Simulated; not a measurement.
**GeF2Cl2 (GeCl₂F₂): single points with varied inputs**

Aim: run GeF2Cl2 (GeCl₂F₂) under a spread of inputs, and see what each costs and gives.

The runs use an electronic-structure code, Gaussian basis; the settings change from run to run.

## 1. The molecule

The structure was relaxed beforehand with PBE-D4/def2-SVP.

5 atoms, charge 0, spin multiplicity 1.

Atoms are counted from 1 here; the program's logs count them from 0.

Bond lengths: Ge1–F2 1.732 Å, Ge1–F3 1.732 Å, Ge1–Cl4 2.129 Å, Ge1–Cl5 2.129 Å. Angles: F2–Ge1–F3 106.1°, F2–Ge1–Cl4 109.5°, F2–Ge1–Cl5 109.5°, F3–Ge1–Cl4 109.5°, F3–Ge1–Cl5 109.5°, Cl4–Ge1–Cl5 112.6°.

## 2. BLYP/ANO-RCC-VTZP

This run has a point charge of 1.00 e beside it, D4 dispersion.

The input, in.yaml:

```yaml
crystal:
  periodic: [false, false, false]
  atoms:
    - {symbol: Ge, position_ang: [0.045735, -0.000237, 0.031893]}
    - {symbol: F, position_ang: [0.108619, -0.015362, 1.762857]}
    - {symbol: F, position_ang: [1.691759, 0.007494, -0.507522]}
    - {symbol: Cl, position_ang: [-0.926149, 1.775338, -0.627932]}
    - {symbol: Cl, position_ang: [-0.919973, -1.767233, -0.659297]}
basis:
  gaussian: {orbitals: ANO-RCC-VTZP, point_charges: [{charge: 1.00, position_ang: [6.504, -0.166, -1.000]}]}
hamiltonian: {xc: {name: BLYP}, dispersion: d4}
output: {forces: true}
```

Launch:

```bash
$ dft run in.yaml --threads 4 --pin off --events-out ev --progress --plain --max-ram 3916MiB
```

The log of the run:

```text
Functional definition: BLYP
  name "BLYP"
  cite "Becke, Phys. Rev. A 38, 3098 (1988) doi:10.1103/PhysRevA.38.3098"
  cite "Lee, Yang & Parr, Phys. Rev. B 37, 785 (1988) doi:10.1103/PhysRevB.37.785"
  parameter beta = 0.0042
  parameter a = 0.04918
  parameter b = 0.132
  parameter c = 0.2533
  parameter d = 0.349
  exchange = b88_x(beta = beta)
  correlation = lyp_c(a = a, b = b, c = c, d = d)
1531 factors; their error is unknown
mean field evaluation 1: about -87678.7106 eV, gradient 6.1e1 eV
mean field evaluation 2: about -87645.3756 eV, gradient 1.6e2 eV
mean field evaluation 4: about -87683.6430 eV, gradient 9.4e0 eV
mean field evaluation 8: about -87683.7938 eV, gradient 3.4e-2 eV
mean field evaluation 16: about -87683.7724 eV, gradient 7.5e-5 eV
mean field -87683.77239131 eV, -3222.3192011852 hartree, gradient 7.5e-5 eV, S^2 0.000000; 0 other end points of the search recorded, 0 dependent functions left out
the calculation of the forces begins
reference -87683.77276305 eV, -3222.3192148464 hartree; 42, 42 occupied and 129, 129 virtual orbitals, 1531 factors
Total energy: -87684.11172848 eV, -3222.3316715961 hartree
Relativity: scalar
Atom 0 at     0.045735    -0.000237     0.031893 Å, force    -0.898895     0.015475     0.029907 eV/Å
Atom 1 at     0.108619    -0.015362     1.762857 Å, force     0.144304    -0.004907     0.185504 eV/Å
Atom 2 at     1.691759     0.007494    -0.507522 Å, force     0.733609    -0.005335    -0.166828 eV/Å
Atom 3 at    -0.926149     1.775338    -0.627932 Å, force     0.041025     0.100857    -0.027708 eV/Å
Atom 4 at    -0.919973    -1.767233    -0.659297 Å, force     0.039775    -0.108868    -0.031257 eV/Å
Dipole moment:    -0.412908     0.005321    -0.153409 e Å
```

It took 6.5 s on 4 threads of Arm Neoverse N1, shared host.

Largest force 0.900 eV/Å, dipole 2.12 D.

## 3. rPW86-PBE/def2-TZVPP

This run has charge -1, multiplicity 2, density fitting with def2-universal-jkfit.

in.yaml, as its differences from that of step 2:

```diff
@@ -9,4 +9,7 @@
 basis:
-  gaussian: {orbitals: ANO-RCC-VTZP, point_charges: [{charge: 1.00, position_ang: [6.504, -0.166, -1.000]}]}
-hamiltonian: {xc: {name: BLYP}, dispersion: d4}
+  gaussian: {orbitals: def2-TZVPP, fitting: {mean_field: def2-universal-jkfit}}
+total_charge: -1
+magnetization: {spin_polarized: true, initial_magnetization: 1}
+hamiltonian: {xc: {name: rPW86-PBE}}
+scf: {omitted_lower_state_checks: [starts]}
 output: {forces: true}
```

Launched as before.

The log of the run, cut to the lines that bear on the results:

```text
Functional definition: rPW86-PBE
  name "rPW86-PBE"
  cite "Murray, Lee & Langreth, J. Chem. Theory Comput. 5, 2754 (2009) doi:10.1021/ct900365q"
  cite "Perdew, Burke & Ernzerhof, Phys. Rev. Lett. 77, 3865 (1996) doi:10.1103/PhysRevLett.77.3865"
  parent pbe
[...]
676 factors; integrals over basis functions are off by at most 1.6e0 eV
[...]
mean field -87056.47336256 eV, -3199.2663870769 hartree, gradient 5.2e-5 eV, S^2 0.750770; 0 other end points of the search recorded, 0 dependent functions left out
[...]
reference -87056.47344923 eV, -3199.2663902620 hartree; 43, 42 occupied and 151, 152 virtual orbitals, 676 factors
Total energy: -87056.47344923 eV, -3199.2663902620 hartree
Atom 0 at     0.045735    -0.000237     0.031893 Å, force    -0.013993     0.000033    -0.009766 eV/Å
Atom 1 at     0.108619    -0.015362     1.762857 Å, force     0.315681    -0.028906     3.348591 eV/Å
Atom 2 at     1.691759     0.007494    -0.507522 Å, force     3.251298     0.013481    -0.861439 eV/Å
Atom 3 at    -0.926149     1.775338    -0.627932 Å, force    -1.782597     3.563849    -1.207143 eV/Å
Atom 4 at    -0.919973    -1.767233    -0.659297 Å, force    -1.770389    -3.548457    -1.270244 eV/Å
Dipole moment:     0.000842    -0.000004     0.000589 e Å
Checks for a lower state left out: starts
```

It took 9.5 s on 4 threads of Arm Neoverse N1, shared host.

Largest force 4.164 eV/Å, ⟨S²⟩ 0.751.

## 4. LC-wPBE/def2-mTZVPP

Set apart from the defaults: unrestricted orbitals, atoms shaken by 0.08 Å, relativity set to none.

The input, in.yaml:

```yaml
crystal:
  periodic: [false, false, false]
  atoms:
    - {symbol: Ge, position_ang: [-0.101366, -0.063714, -0.038784]}
    - {symbol: F, position_ang: [0.067724, -0.035850, 1.724964]}
    - {symbol: F, position_ang: [1.666708, 0.011594, -0.581827]}
    - {symbol: Cl, position_ang: [-1.063002, 1.759260, -0.669125]}
    - {symbol: Cl, position_ang: [-0.984610, -1.783003, -0.625658]}
basis:
  gaussian: {orbitals: def2-mTZVPP}
magnetization: {spin_polarized: true, initial_magnetization: 0}
hamiltonian: {xc: {name: LC-wPBE}, pseudopotentials: {relativity: none}}
scf: {omitted_lower_state_checks: [starts]}
output: {forces: true}
```

The command is unchanged.

The log of the run, cut to the lines that bear on the results:

```text
Functional definition: LC-wPBE
  name "LC-wPBE"
  cite "Vydrov & Scuseria, J. Chem. Phys. 125, 234109 (2006) doi:10.1063/1.2409292"
  cite "Heyd & Scuseria, J. Chem. Phys. 120, 7274 (2004) doi:10.1063/1.1668634"
  cite "Ernzerhof & Perdew, J. Chem. Phys. 109, 3313 (1998) doi:10.1063/1.476928"
  cite "Perdew, Burke & Ernzerhof, Phys. Rev. Lett. 77, 3865 (1996) doi:10.1103/PhysRevLett.77.3865"
  parent pbe
[...]
1171 factors; their error is unknown
397 factors; integrals over basis functions are off by at most 1.3e-5 eV
[...]
mean field -86986.84778706 eV, -3196.7076943713 hartree, gradient 1.2e-5 eV, S^2 0.000000; 0 other end points of the search recorded, 0 dependent functions left out
[...]
reference -86986.84778706 eV, -3196.7076943715 hartree; 42, 42 occupied and 96, 96 virtual orbitals, 1171 factors
Total energy: -86986.84778706 eV, -3196.7076943715 hartree
Atom 0 at    -0.101366    -0.063714    -0.038784 Å, force     3.377249     2.523268     1.113821 eV/Å
Atom 1 at     0.067724    -0.035850     1.724964 Å, force    -0.307589    -0.039418    -1.779839 eV/Å
Atom 2 at     1.666708     0.011594    -0.581827 Å, force    -3.069214    -0.187356     0.760666 eV/Å
Atom 3 at    -1.063002     1.759260    -0.669125 Å, force     0.571212    -1.199168     0.356177 eV/Å
Atom 4 at    -0.984610    -1.783003    -0.625658 Å, force    -0.571657    -1.097326    -0.450826 eV/Å
Dipole moment:    -0.405482    -0.157264    -0.205857 e Å
Checks for a lower state left out: starts
```

Wall time 5.5 s (4 threads of Arm Neoverse N1, shared host).

Largest force 4.360 eV/Å, dipole 2.31 D, ⟨S²⟩ 0.000.

## 5. PBE0/x2c-TZVPPall

This run has the search for lower states set to light.

The input, in.yaml:

```yaml
crystal:
  periodic: [false, false, false]
  atoms:
    - {symbol: Ge, position_ang: [0.045735, -0.000237, 0.031893]}
    - {symbol: F, position_ang: [0.108619, -0.015362, 1.762857]}
    - {symbol: F, position_ang: [1.691759, 0.007494, -0.507522]}
    - {symbol: Cl, position_ang: [-0.926149, 1.775338, -0.627932]}
    - {symbol: Cl, position_ang: [-0.919973, -1.767233, -0.659297]}
basis:
  gaussian: {orbitals: x2c-TZVPPall}
hamiltonian: {xc: {name: PBE0}}
scf: {lower_state_search: light}
output: {forces: true}
```

The command is unchanged.

The log of the run, cut to the lines that bear on the results:

```text
Functional definition: PBE0
  name "PBE0"
  cite "Adamo & Barone, J. Chem. Phys. 110, 6158 (1999) doi:10.1063/1.478522"
  cite "Perdew, Burke & Ernzerhof, Phys. Rev. Lett. 77, 3865 (1996) doi:10.1103/PhysRevLett.77.3865"
  parent pbe
[...]
1342 factors; their error is unknown
[...]
mean field -87659.68896998 eV, -3221.4341517754 hartree, gradient 1.5e-5 eV, S^2 0.000000; 0 other end points of the search recorded, 0 dependent functions left out
[...]
reference -87659.68899087 eV, -3221.4341525432 hartree; 42, 42 occupied and 152, 152 virtual orbitals, 1342 factors
Total energy: -87659.68899087 eV, -3221.4341525432 hartree
Relativity: scalar
Atom 0 at     0.045735    -0.000237     0.031893 Å, force     0.204492    -0.000503     0.142536 eV/Å
Atom 1 at     0.108619    -0.015362     1.762857 Å, force    -0.029792     0.007305    -0.858567 eV/Å
Atom 2 at     1.691759     0.007494    -0.507522 Å, force    -0.815966    -0.004038     0.268878 eV/Å
Atom 3 at    -0.926149     1.775338    -0.627932 Å, force     0.321456    -0.538841     0.218735 eV/Å
Atom 4 at    -0.919973    -1.767233    -0.659297 Å, force     0.319810     0.536078     0.228417 eV/Å
Dipole moment:    -0.224577     0.000907    -0.156585 e Å
```

It took 6 s on 4 threads of Arm Neoverse N1, shared host; peak memory 0.62 GiB.

Largest force 0.859 eV/Å, dipole 1.32 D.

## 6. All runs side by side

```csv
level,charge,multiplicity,geometry,functions,energy (eV),time
BLYP/ANO-RCC-VTZP,0,1,"relaxed, point charge",171,-87684.112,6.5 s
rPW86-PBE/def2-TZVPP,-1,2,relaxed,194,-87056.473,9.5 s
LC-wPBE/def2-mTZVPP,0,1,shaken,138,-86986.848,5.5 s
PBE0/x2c-TZVPPall,0,1,relaxed,194,-87659.689,6 s
```

## 7. What came out

```
quantity                        value
    runs                            4
quickest   LC-wPBE/def2-mTZVPP, 5.5 s
 slowest  rPW86-PBE/def2-TZVPP, 9.5 s
```

**Reading.** The runs differ in state or geometry as well as level, so their energies can't be set against each other. The times lie within a factor of two. At the PBE-D4/def2-SVP geometry and in the same state, runs without warnings or point charges leave forces up to 0.86 eV/Å (PBE0/x2c-TZVPPall), against 4.4 eV/Å where the atoms were moved.
